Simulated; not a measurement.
# ZnSnO2: one candidate of a structure search

Where does this trial cell of ZnSnO2 go when cell and atoms are let free?

Computed with an electronic-structure code (DFT PBE, scalar-relativistic, plane waves, PAW, unless a step's input says otherwise).

1 further run of the same task is left out (it didn't finish).

### Step 1. The starting structure

The structure is tetragonal, space group P4/mmm (No. 123). Conventional cell: a = 2.940 Å, b = 2.940 Å, c = 7.202 Å, α = 90.00°, β = 90.00°, γ = 90.00°. Zn (site symmetry 4/mmm) is surrounded by 8 O at 2.85 Å and 4 Zn at 2.94 Å. Sn (site symmetry 4/mmm) has 8 O at 2.65 Å and 4 Sn at 2.94 Å as nearest neighbours. O (site symmetry 4mm) is surrounded by 4 Sn at 2.65 Å and 4 Zn at 2.85 Å.

As a file:

```
Zn Sn O
1.0
     2.94048    0.00000    0.00000
     0.00000    2.94048    0.00000
     0.00000    0.00000    7.20175
Zn Sn O
1 1 2
Direct
  0.00000 0.00000 0.50000
  0.00000 0.00000 0.00000
  0.50000 0.50000 0.22855
  0.50000 0.50000 0.77145
```

A structure generator made this guess: species swapped into a database cell of TiAlPd2 (P4/mmm, No. 123), with Zn on the Ti sites, Sn on the Al sites and O on the Pd sites. Lengths come from tabulated atomic sizes and are only a guess.

### Step 2. A first look at the guess

Input file input.yaml:

```yaml
crystal:
  lattice:
    - [2.94048251, 0.0, 0.0]
    - [0.0, 2.94048251, 0.0]
    - [0.0, 0.0, 7.20174965]
  atoms:
    - { symbol: Zn, position: [0.0, 0.0, 0.5] }
    - { symbol: Sn, position: [0.0, 0.0, 0.0] }
    - { symbol: O, position: [0.5, 0.5, 0.22855499] }
    - { symbol: O, position: [0.5, 0.5, 0.77144501] }
basis:
  ecutwfc: 420
kpoints:
  mp_grid: { grid: [6, 6, 4] }
hamiltonian:
  xc: pbe
scf:
  occupations: { method: gaussian, width: 0.1 }
  lower_state_search: "off"
output:
  forces: true
  stress: true
  eigenvalues: true
```

Run with:

```
$ dft run input.yaml --threads 1 --pin off --max-ram 2560MiB --backend cpu --events-out ev --progress --plain --runs-dir out
```

The program printed, shortened:

```text
[...]
SCF converged after 7 iterations
Free energy (F): -10473.287538 eV
[...]
E sigma→0 (E₀):  -10473.283356 eV
Entropy (-TS):   -0.008365 eV (-2.091 meV/atom)
Fermi energy:    7.751154 eV
[...]
--- Forces (eV/Å), atoms counted from 1 ---
  atom   1  Zn     0.00000000     0.00000000     0.00000000
  atom   2  Sn     0.00000000     0.00000000     0.00000000
  atom   3  O     -0.00000000     0.00000000    -0.32907717
  atom   4  O      0.00000000     0.00000000     0.32907717
[...]
--- Stress (GPa, compression-positive) ---
       -0.644145       0.000000       0.000000
        0.000000      -0.644145       0.000000
        0.000000       0.000000     -28.394277
  P = ⅓ Tr σ = -9.8942 GPa (-98.942 kbar)
--- Band table (eV; the first three rows and the last of 30) ---
  k-point 0: bands = ["-13.7988", "-13.4867", "-13.2364", "-13.2364", "-13.2260", "-9.4998", "-9.0588", "-0.7021", "0.7832", "0.9772", "1.3254", "1.3254", "1.3643", "3.2193", "5.0389", "6.6346", "6.6346", "7.0088", "7.0088", "8.8303", "9.7335", "15.5063", "16.8624"]
[...]
```

Wall time 3.6 s (1 thread of Intel Xeon at 2.70GHz, shared host); peak memory 0.37 GiB.

From the probe: pressure -9.9 GPa, largest force 0.33 eV/Å, gap on this mesh none (metal). A cheap, loose relaxation comes first.

### Step 3. A loose first relaxation

Edit input.yaml of step 2 so:

```diff
@@ -23 +23,6 @@
   eigenvalues: true
+relax:
+  adjacent_minimum: "off"
+  f_tol: 0.04
+  max_steps: 70
+  cell: { stress_tol: 0.4 }
```

Run with:

```
$ dft run input.yaml --threads 1 --pin off --max-ram 2560MiB --backend cpu --events-out ev --progress --plain --runs-dir out
```

The program printed:

```text
Warning: RAYON_NUM_THREADS=1 ignored (pool sized by the plan → 1); use --threads N
Engine: dft, x86_64-unknown-linux-gnu
Pseudopotentials: kind: paw
Pseudopotential: Zn, paw, valence charge 12, recommended cutoff 420 eV (normal), Zn.paw
Pseudopotential: Sn, paw, valence charge 14, recommended cutoff 420 eV (normal), Sn.paw
Pseudopotential: O, paw, valence charge 6, recommended cutoff 420 eV (normal), O.paw
Functional definition: PBE
  parameter kappa = 0.804
  parameter beta = 0.06672455060314922
  exchange = pbe_x(kappa = kappa, mu = beta*pi^2/3)
  correlation = pbe_c(beta = beta)
Crystal: 4 atoms, lattice volume = 62.269 Å³
Basis set: ecut = 420 eV, 1181 PW (Γ), exchange–correlation on 40×40×100 points (8 copies of the dense FFT grid, shifted against one another)
Bands: 23, of which v1, the nominal top of the filled ones, is band 19 counted from 1 (18 counted from 0)
Symmetry: 16 space group operations
Space group: P4/mmm (ITA 123), of the structure as read, at distance tolerance 4.0e-5 Å
k-points: 30 of 144
Non-local potential: Zn, projectors of the file, l = 0: 2, l = 1: 2, l = 2: 3, l = 3: 1
Non-local potential: Sn, projectors of the file, l = 0: 2, l = 1: 2, l = 2: 2, l = 3: 2
Non-local potential: O, projectors of the file, l = 0: 2, l = 1: 2, l = 2: 1
PAW form: soft (Blöchl's): semilocal exchange-correlation on the pseudo side does not see the compensation charge
PAW one-centre angular grid: Zn, 590 points (default); XC on 64 Gauss nodes
PAW one-centre angular grid: Sn, 590 points (default); XC on 64 Gauss nodes
PAW one-centre angular grid: O, 110 points (default); XC on 64 Gauss nodes
Initial density: superposition of atomic densities (neutral atoms: chi_scale 0, normalization atom), corrected by the library's trained network
Initial wavefunctions: pseudopotential atomic-orbital guess
Functional: x = pbe(κ = 0.804, μ = 0.2195149727645171), c = pbe(β = 0.06672455060314922)
SCF iter   1: F=—  HF=-10473.294365 eV  |F-HF|=—  |Δ(HF+E_count)|=         —  Δρ=5.03e-3  dr2=3.41e-2  ethr=1.77e-3  ⟨swp⟩=5.8  Hψ=3223  notcnv=0
preconditioner: auto → none  [insulator: Δε(μ)=0.108 eV  Ē_g=13.500 eV  σ=0.100 eV  W_gap=0.55  n_scr=16 (ndim 8)  ℏωp=29.0 eV  f_vac=0.000  D(μ)=1.53/eV (n_scr^D=4)  ε∞_Penn≈5.6]
SCF iter   2: F=—  HF=-10473.287888 eV  |F-HF|=—  |Δ(HF+E_count)|=   6.48e-3  Δρ=2.31e-3  dr2=2.55e-3  ethr=8.97e-5  ⟨swp⟩=1.1  Hψ=980  notcnv=0
SCF iter   3: F=—  HF=-10473.287623 eV  |F-HF|=—  |Δ(HF+E_count)|=   2.66e-4  Δρ=7.14e-4  dr2=4.53e-4  ethr=6.70e-6  ⟨swp⟩=2.0  Hψ=998  notcnv=0
SCF iter   4: F=—  HF=-10473.287572 eV  |F-HF|=—  |Δ(HF+E_count)|=   5.01e-5  Δρ=3.12e-4  dr2=3.06e-5  ethr=1.19e-6  ⟨swp⟩=2.0  Hψ=971  notcnv=0
SCF iter   5: F=—  HF=-10473.287538 eV  |F-HF|=—  |Δ(HF+E_count)|=   3.44e-5  Δρ=7.22e-5  dr2=3.12e-6  ethr=8.05e-8  ⟨swp⟩=2.2  Hψ=959  notcnv=0
SCF iter   6: F=—  HF=-10473.287538 eV  |F-HF|=—  |Δ(HF+E_count)|=   1.76e-8  Δρ=3.46e-5  dr2=4.04e-7  ethr=8.21e-9  ⟨swp⟩=2.0  Hψ=1046  notcnv=0
SCF iter   7: F=-10473.287538 eV  HF=-10473.287538 eV  |F-HF|=9.50e-10  |Δ(HF+E_count)|=   4.35e-8  Δρ=5.77e-6  dr2=9.26e-9  ethr=2.63e-10  ⟨swp⟩=5.1  Hψ=2695  notcnv=0
SCF 1 converged in 7 iterations: F = -10473.287538 eV  dr2 = 9.26e-9
relax step   1: F+E_penalty+E_count = -10473.28753811 eV  Δ(F+E_penalty+E_count) = +0.000e0 eV  max|allowed force component| = 3.291e-1 eV/Å  Δτ_max = 0.0000 Å  P = -9.894 GPa  Ω = 62.269 Å³  (7 SCF iters, dr2 threshold 1.00e-7 eV, accepted)
Crystal: 4 atoms, lattice volume = 59.277 Å³
Basis set: ecut = 420 eV, 1131 PW (Γ), exchange–correlation on 40×40×100 points (8 copies of the dense FFT grid, shifted against one another)
Initial density: handed on by an earlier stage of this run
Initial wavefunctions: those handed on with the density
iter 1 solved again at ethr=3.24e-5 eV; its pass at ethr=3.10e-3 eV (dr2=1.23e-2 eV) is discarded
SCF iter   1: F=—  HF=-10473.784734 eV  |F-HF|=—  |Δ(HF+E_count)|=         —  Δρ=5.76e-3  dr2=1.22e-2  ethr=3.24e-5  ⟨swp⟩=2.0  Hψ=4298  notcnv=0
preconditioner: auto → none  [insulator: Δε(μ)=0.121 eV  Ē_g=13.782 eV  σ=0.100 eV  W_gap=0.58  n_scr=16 (ndim 8)  ℏωp=29.7 eV  f_vac=0.000  D(μ)=1.34/eV (n_scr^D=4)  ε∞_Penn≈5.7]
SCF iter   2: F=—  HF=-10473.782432 eV  |F-HF|=—  |Δ(HF+E_count)|=   2.30e-3  Δρ=2.31e-3  dr2=1.75e-3  ethr=3.22e-5  ⟨swp⟩=2.0  Hψ=1032  notcnv=0
SCF iter   3: F=—  HF=-10473.782233 eV  |F-HF|=—  |Δ(HF+E_count)|=   1.99e-4  Δρ=1.12e-3  dr2=3.15e-4  ethr=4.61e-6  ⟨swp⟩=2.4  Hψ=1062  notcnv=0
SCF iter   4: F=—  HF=-10473.782182 eV  |F-HF|=—  |Δ(HF+E_count)|=   5.08e-5  Δρ=3.35e-4  dr2=3.64e-5  ethr=8.30e-7  ⟨swp⟩=2.9  Hψ=1291  notcnv=0
SCF iter   5: F=—  HF=-10473.782179 eV  |F-HF|=—  |Δ(HF+E_count)|=   3.23e-6  Δρ=7.70e-5  dr2=2.28e-6  ethr=9.58e-8  ⟨swp⟩=2.1  Hψ=1134  notcnv=0
SCF iter   6: F=-10473.782179 eV  HF=-10473.782179 eV  |F-HF|=1.87e-8  |Δ(HF+E_count)|=   6.19e-7  Δρ=1.43e-5  dr2=8.43e-8  ethr=1.05e-9  ⟨swp⟩=7.5  Hψ=3580  notcnv=0
SCF 2 converged in 6 iterations: F = -10473.782179 eV  dr2 = 8.43e-8
relax step   2: F+E_penalty+E_count = -10473.78217941 eV  Δ(F+E_penalty+E_count) = -4.946e-1 eV  max|allowed force component| = 1.133e-2 eV/Å  Δτ_max = 0.0172 Å  P = -7.246 GPa  Ω = 59.277 Å³  energy of the carried Pulay correction = +8.537e-3 eV  (6 SCF iters, dr2 threshold 4.00e-7 eV, accepted)
Crystal: 4 atoms, lattice volume = 56.152 Å³
Basis set: ecut = 420 eV, 1065 PW (Γ), exchange–correlation on 40×40×100 points (8 copies of the dense FFT grid, shifted against one another)
iter 1 solved again at ethr=7.62e-5 eV; its pass at ethr=3.10e-3 eV (dr2=2.90e-2 eV) is discarded
SCF iter   1: F=—  HF=-10474.140343 eV  |F-HF|=—  |Δ(HF+E_count)|=         —  Δρ=6.59e-3  dr2=2.90e-2  ethr=7.62e-5  ⟨swp⟩=2.0  Hψ=4737  notcnv=0
preconditioner: auto → Kerker (q_TF=auto, 2.556 Å⁻¹)  [metal: Δε(μ)=0.065 eV  Ē_g=14.045 eV  σ=0.100 eV  W_gap=0.34  n_scr=16 (ndim 8)  ℏωp=30.5 eV  f_vac=0.000  D(μ)=1.93/eV (n_scr^D=16)]
SCF iter   2: F=—  HF=-10474.137008 eV  |F-HF|=—  |Δ(HF+E_count)|=   3.33e-3  Δρ=3.67e-3  dr2=1.35e-2  ethr=7.62e-5  ⟨swp⟩=1.3  Hψ=772  notcnv=0
SCF iter   3: F=—  HF=-10474.135618 eV  |F-HF|=—  |Δ(HF+E_count)|=   1.39e-3  Δρ=1.16e-3  dr2=1.03e-3  ethr=3.56e-5  ⟨swp⟩=2.0  Hψ=1029  notcnv=0
SCF iter   4: F=—  HF=-10474.135227 eV  |F-HF|=—  |Δ(HF+E_count)|=   3.91e-4  Δρ=8.20e-4  dr2=7.26e-4  ethr=2.71e-6  ⟨swp⟩=3.1  Hψ=1172  notcnv=0
SCF iter   5: F=—  HF=-10474.135069 eV  |F-HF|=—  |Δ(HF+E_count)|=   1.58e-4  Δρ=2.84e-4  dr2=1.26e-4  ethr=1.91e-6  ⟨swp⟩=2.4  Hψ=1079  notcnv=0
SCF iter   6: F=—  HF=-10474.134982 eV  |F-HF|=—  |Δ(HF+E_count)|=   8.74e-5  Δρ=1.42e-4  dr2=1.59e-5  ethr=3.32e-7  ⟨swp⟩=1.5  Hψ=769  notcnv=0
SCF iter   7: F=—  HF=-10474.134982 eV  |F-HF|=—  |Δ(HF+E_count)|=   2.90e-7  Δρ=3.67e-5  dr2=7.60e-7  ethr=4.19e-8  ⟨swp⟩=2.5  Hψ=1315  notcnv=0
SCF iter   8: F=-10474.134982 eV  HF=-10474.134982 eV  |F-HF|=5.32e-8  |Δ(HF+E_count)|=   3.22e-7  Δρ=1.16e-5  dr2=1.24e-7  ethr=1.05e-9  ⟨swp⟩=7.9  Hψ=3799  notcnv=0
SCF 3 converged in 8 iterations: F = -10474.134982 eV  dr2 = 1.24e-7
relax step   3: F+E_penalty+E_count = -10474.13498174 eV  Δ(F+E_penalty+E_count) = -3.528e-1 eV  max|allowed force component| = 5.859e-1 eV/Å  Δτ_max = 0.0162 Å  P = -3.757 GPa  Ω = 56.152 Å³  energy of the carried Pulay correction = +1.791e-2 eV  (8 SCF iters, dr2 threshold 4.00e-7 eV, accepted)
[... from here on, the SCF cycles and remarks between the steps are left out ...]
relax step   4: F+E_penalty+E_count = -10474.51636653 eV  Δ(F+E_penalty+E_count) = -3.814e-1 eV  max|allowed force component| = 1.367e0 eV/Å  Δτ_max = 0.0937 Å  P = -0.904 GPa  Ω = 53.245 Å³  energy of the carried Pulay correction = +2.709e-2 eV  (7 SCF iters, dr2 threshold 4.00e-7 eV, accepted)
relax step   5: F+E_penalty+E_count = -10474.90457736 eV  Δ(F+E_penalty+E_count) = -3.882e-1 eV  max|allowed force component| = 6.942e-1 eV/Å  Δτ_max = 0.1927 Å  P = +2.102 GPa  Ω = 50.181 Å³  energy of the carried Pulay correction = +3.728e-2 eV  (7 SCF iters, dr2 threshold 4.00e-7 eV, accepted)
relax step   6: F+E_penalty+E_count = -10474.94169079 eV  Δ(F+E_penalty+E_count) = -3.711e-2 eV  max|allowed force component| = 6.764e-1 eV/Å  Δτ_max = 0.1960 Å  P = -3.228 GPa  Ω = 51.781 Å³  energy of the carried Pulay correction = +3.189e-2 eV  (8 SCF iters, dr2 threshold 4.00e-7 eV, accepted)
relax step   7: F+E_penalty+E_count = -10474.99949791 eV  Δ(F+E_penalty+E_count) = -5.781e-2 eV  max|allowed force component| = 7.287e-2 eV/Å  Δτ_max = 0.0932 Å  P = -1.891 GPa  Ω = 51.230 Å³  energy of the carried Pulay correction = +3.373e-2 eV  (6 SCF iters, dr2 threshold 4.00e-7 eV, accepted)
relax step   8: F+E_penalty+E_count = -10475.00562764 eV  Δ(F+E_penalty+E_count) = -6.130e-3 eV  max|allowed force component| = 6.807e-3 eV/Å  Δτ_max = 0.0086 Å  P = +1.551 GPa  Ω = 49.790 Å³  energy of the carried Pulay correction = +3.862e-2 eV  (7 SCF iters, dr2 threshold 4.00e-7 eV, accepted)
relax step   9: F+E_penalty+E_count = -10475.00834118 eV  Δ(F+E_penalty+E_count) = -2.714e-3 eV  max|allowed force component| = 3.344e-3 eV/Å  Δτ_max = 0.0042 Å  P = +0.021 GPa  Ω = 50.368 Å³  energy of the carried Pulay correction = +3.664e-2 eV  (6 SCF iters, dr2 threshold 4.00e-7 eV, accepted)
relax step  10: F+E_penalty+E_count = -10474.99529023 eV  Δ(F+E_penalty+E_count) = +1.305e-2 eV  max|allowed force component| = 4.411e-3 eV/Å  Δτ_max = 0.0000 Å  P = -0.415 GPa  Ω = 50.368 Å³  stress off target by 4.34e-1 GPa  SCF on the basis re-selected at this cell (its energy is not comparable with the rows above)  (7 SCF iters)
relax step  11: F+E_penalty+E_count = -10474.99605007 eV  Δ(F+E_penalty+E_count) = -7.598e-4 eV  max|allowed force component| = 6.235e-4 eV/Å  Δτ_max = 0.0001 Å  P = -0.018 GPa  Ω = 50.209 Å³  energy of the carried Pulay correction = +5.439e-4 eV  (6 SCF iters, dr2 threshold 4.00e-7 eV, accepted)
iter 1 solved again at ethr=1.14e-7 eV; its pass at ethr=3.10e-3 eV (dr2=4.32e-5 eV) is discarded
SCF iter   1: F=—  HF=-10474.995377 eV  |F-HF|=—  |Δ(HF+E_count)|=         —  Δρ=3.52e-5  dr2=1.09e-7  ethr=1.14e-7  ⟨swp⟩=2.9  Hψ=4784  notcnv=0
preconditioner: auto → Kerker (q_TF=auto, 2.605 Å⁻¹)  [metal: Δε(μ)=0.100 eV  Ē_g=14.437 eV  σ=0.100 eV  W_gap=0.47  n_scr=16 (ndim 8)  ℏωp=32.3 eV  f_vac=0.000  D(μ)=0.52/eV (n_scr^D=2)]
SCF iter   2: F=—  HF=-10474.995307 eV  |F-HF|=—  |Δ(HF+E_count)|=   7.02e-5  Δρ=1.88e-5  dr2=4.42e-8  ethr=2.88e-10  ⟨swp⟩=2.2  Hψ=1277  notcnv=0
SCF iter   3: F=—  HF=-10474.995307 eV  |F-HF|=—  |Δ(HF+E_count)|=   3.58e-8  Δρ=5.25e-6  dr2=2.99e-9  ethr=1.16e-10  ⟨swp⟩=2.0  Hψ=1032  notcnv=0
iter 4 did not close the SCF: its close was put off for the readings that it lacked (scf_convergence_deferred on its scf_iter line)
SCF iter   4: F=-10474.995307 eV  HF=-10474.995307 eV  |F-HF|=1.43e-9  |Δ(HF+E_count)|=  3.06e-10  Δρ=1.80e-6  dr2=1.87e-9  ethr=7.87e-12  ⟨swp⟩=2.0  Hψ=1113  notcnv=0
iter 5 did not close the SCF: its close was put off for the readings that it lacked (scf_convergence_deferred on its scf_iter line)
SCF iter   5: F=-10474.995307 eV  HF=-10474.995307 eV  |F-HF|=1.93e-10  |Δ(HF+E_count)|=  1.49e-10  Δρ=4.42e-7  dr2=2.72e-10  ethr=4.91e-12  ⟨swp⟩=2.0  Hψ=956  notcnv=0
SCF iter   6: F=-10474.995307 eV  HF=-10474.995307 eV  |F-HF|=5.82e-11  |Δ(HF+E_count)|=  3.64e-12  Δρ=1.97e-7  dr2=6.07e-11  ethr=1.00e-12  ⟨swp⟩=2.2  Hψ=2326  notcnv=0
SCF 12 converged in 6 iterations: F = -10474.995307 eV  dr2 = 6.07e-11
relax step  12: F+E_penalty+E_count = -10474.99530656 eV  Δ(F+E_penalty+E_count) = +7.435e-4 eV  max|allowed force component| = 7.793e-4 eV/Å  Δτ_max = 0.0000 Å  P = -0.031 GPa  Ω = 50.209 Å³  stress off target by 4.48e-2 GPa  SCF on the basis re-selected at this cell (its energy is not comparable with the rows above)  (6 SCF iters)
basis re-selected at this cell: Δ(F+E_penalty+E_count) = +7.435e-4 eV, ΔP = -0.012 GPa vs the last step (what re-selecting the basis moved, of the pressure what is left beyond the Pulay correction that the steps carried, after the strain that the cell walked since its last selection, with what the two solves' SCF thresholds leave and, on support functions, any second-order correction that the steps lacked; it is no measure of the basis error at this ecutwfc). This SCF's stress stands 4.48e-2 GPa from its target on what of the cell is left free (relax.cell.stress_tol is 4.00e-1 GPa) and its largest allowed force component is 7.79e-4 eV/Å (relax.f_tol is 4.00e-2 eV/Å): within both
SCF converged after 6 iterations
Free energy (F): -10474.995307 eV
Harris-Foulkes:  -10474.995307 eV  (|F-HF|=5.82e-11)
Internal energy: -10474.992686 eV  (E = F + TS)
E sigma→0 (E₀):  -10474.993996 eV
Entropy (-TS):   -0.002621 eV (-0.655 meV/atom)
Fermi energy:    11.267680 eV
--- Per-component energies (eV) ---
  E_band       = 26.762112
  E_kinetic    = 662.179790
  E_local      = -2630.944993  (includes V_loc(G=0)·N_el)
  E_nonlocal   = 683.214274
  E_hartree    = 1236.561094
  E_xc         = -666.697855
  E_vxc        = -335.184525  (∫ρ·V_xc dr)
  E_paw        = -6280.784025  (= ΣΔE_a)
  E_vpaw       = -825.628901  (= ΣTr[D̂ρ^β])
  E_aug_tail   = 0.004167  (compensation charges beyond the density's cutoff)
  E_ewald      = -3478.525138
  E_smearing   = -0.002621  (= −TS)
  E_closure    = -0.000000  (closes the sum)
  Σ components = -10474.995307   (vs F -10474.995307, Δ=0.00e0)
--- Forces (eV/Å), atoms counted from 1 ---
  atom   1  Zn     0.00000000    -0.00000000     0.00000000
  atom   2  Sn     0.00000000     0.00000000     0.00000000
  atom   3  O      0.00000000     0.00000000    -0.00077929
  atom   4  O     -0.00000000    -0.00000000     0.00077929
  max |Σ_I F_I| component: 2.82e-18 eV/Å
--- Stress (GPa, compression-positive) ---
       -0.044751       0.000000      -0.000000
        0.000000      -0.044751       0.000000
       -0.000000       0.000000      -0.002726
  P = ⅓ Tr σ = -0.0307 GPa (-0.307 kbar)
--- Band table (eV; the first three rows and the last of 30) ---
  k-point 0: bands = ["-10.8437", "-10.5481", "-10.2377", "-10.2377", "-10.1893", "-7.1725", "-6.2393", "1.4871", "4.4195", "4.7010", "4.8077", "4.8077", "5.0815", "7.1149", "8.5864", "9.1433", "9.1433", "10.0282", "10.0282", "12.6514", "13.8037", "19.8817", "19.8817"]
  k-point 1: bands = ["-10.8437", "-10.5473", "-10.2377", "-10.2377", "-10.1893", "-7.0676", "-6.3853", "1.7781", "4.4195", "4.4612", "4.8037", "4.8037", "5.0815", "6.5846", "9.2385", "9.2385", "9.3422", "9.9207", "9.9207", "11.7003", "15.0912", "19.4477", "19.9459"]
  k-point 2: bands = ["-10.8437", "-10.5465", "-10.2377", "-10.2377", "-10.1893", "-6.8797", "-6.6134", "2.1553", "4.1002", "4.4194", "4.7997", "4.7997", "5.0814", "6.2753", "9.3791", "9.3791", "9.7674", "9.7674", "10.3408", "10.6661", "17.0556", "17.2565", "20.0112"]
  k-point 29: bands = ["-10.6385", "-10.4164", "-10.4164", "-10.2278", "-10.0297", "-5.6889", "-5.2068", "4.1829", "4.1829", "4.4960", "4.7813", "5.2408", "6.8123", "6.8123", "7.2686", "7.2686", "8.8621", "8.9455", "9.2648", "12.0637", "12.6067", "12.6067", "18.1191"]
--- Relaxed structure (10 steps of the walk, 10 accepted, 2 SCFs on fresh bases) ---
  F+E_penalty+E_count = -10474.99530656 eV   max|allowed force component| = 7.793e-4 eV/Å   (the final SCF, on the basis selected at the relaxed cell)
  cell:  # Å, volume = 50.2090 Å³
    - [2.894046191857727, 1.964581472152914e-33, 3.2895550515422096e-33]
    - [1.535945514592278e-33, 2.894046191857727, -4.62960321349671e-34]
    - [5.497802977144974e-33, -1.1338698056884143e-33, 5.9947465571736975]
  atoms:
    - { symbol: Zn, position: [3.945815756229785e-33, 1.0489765424782907e-35, 0.49999999999999994] }
    - { symbol: Sn, position: [-2.6100317863223344e-33, -1.8165203540477695e-35, 1.806564613062612e-19] }
    - { symbol: O, position: [0.5, 0.5, 0.28420411562620373] }
    - { symbol: O, position: [0.5, 0.5, 0.7157958843737963] }
```

Run time: 54 s. Hardware: 1 thread of Intel Xeon at 2.70GHz, shared host; peak memory 0.4 GiB.

Relaxation path:

| step | E - E(step 1) (eV/cell) | largest force component (eV/Å) | pressure (GPa) | volume (Å³) |
| --- | --- | --- | --- | --- |
| 1 | 0.0000 | 0.3291 | -9.89 | 62.27 |
| 2 | -0.4946 | 0.0113 | -7.25 | 59.28 |
| 3 | -0.8474 | 0.5859 | -3.76 | 56.15 |
| 4 | -1.2288 | 1.3670 | -0.90 | 53.25 |
| 5 | -1.6170 | 0.6942 | 2.10 | 50.18 |
| 6 | -1.6542 | 0.6764 | -3.23 | 51.78 |
| 7 | -1.7120 | 0.0729 | -1.89 | 51.23 |
| 8 | -1.7181 | 0.0068 | 1.55 | 49.79 |
| 9 | -1.7208 | 0.0033 | 0.02 | 50.37 |
| 10 | -1.7078 | 0.0044 | -0.42 | 50.37 |
| 11 | -1.7085 | 0.0006 | -0.02 | 50.21 |
| 12 | -1.7078 | 0.0008 | -0.03 | 50.21 |

Step 1 is the start. Steps 10, 12 each repeat the geometry before them on a plane-wave basis chosen anew, so the energy can jump there without any move.

|  | before | after | change |
| --- | --- | --- | --- |
| a (Å) | 2.940 | 2.894 | -1.6 % |
| b (Å) | 2.940 | 2.894 | -1.6 % |
| c (Å) | 7.202 | 5.995 | -16.8 % |
| volume (Å³/atom) | 15.57 | 12.55 | -19.4 % |
| shortest distance (Å) | 2.652 | 2.421 | -8.7 % |
| space group (0.01 Å) | P4/mmm | P4/mmm | same |

The run keeps the 16 symmetry operations of the start, so it could not have lowered the symmetry.

(Part 1 of 2 ends here.)
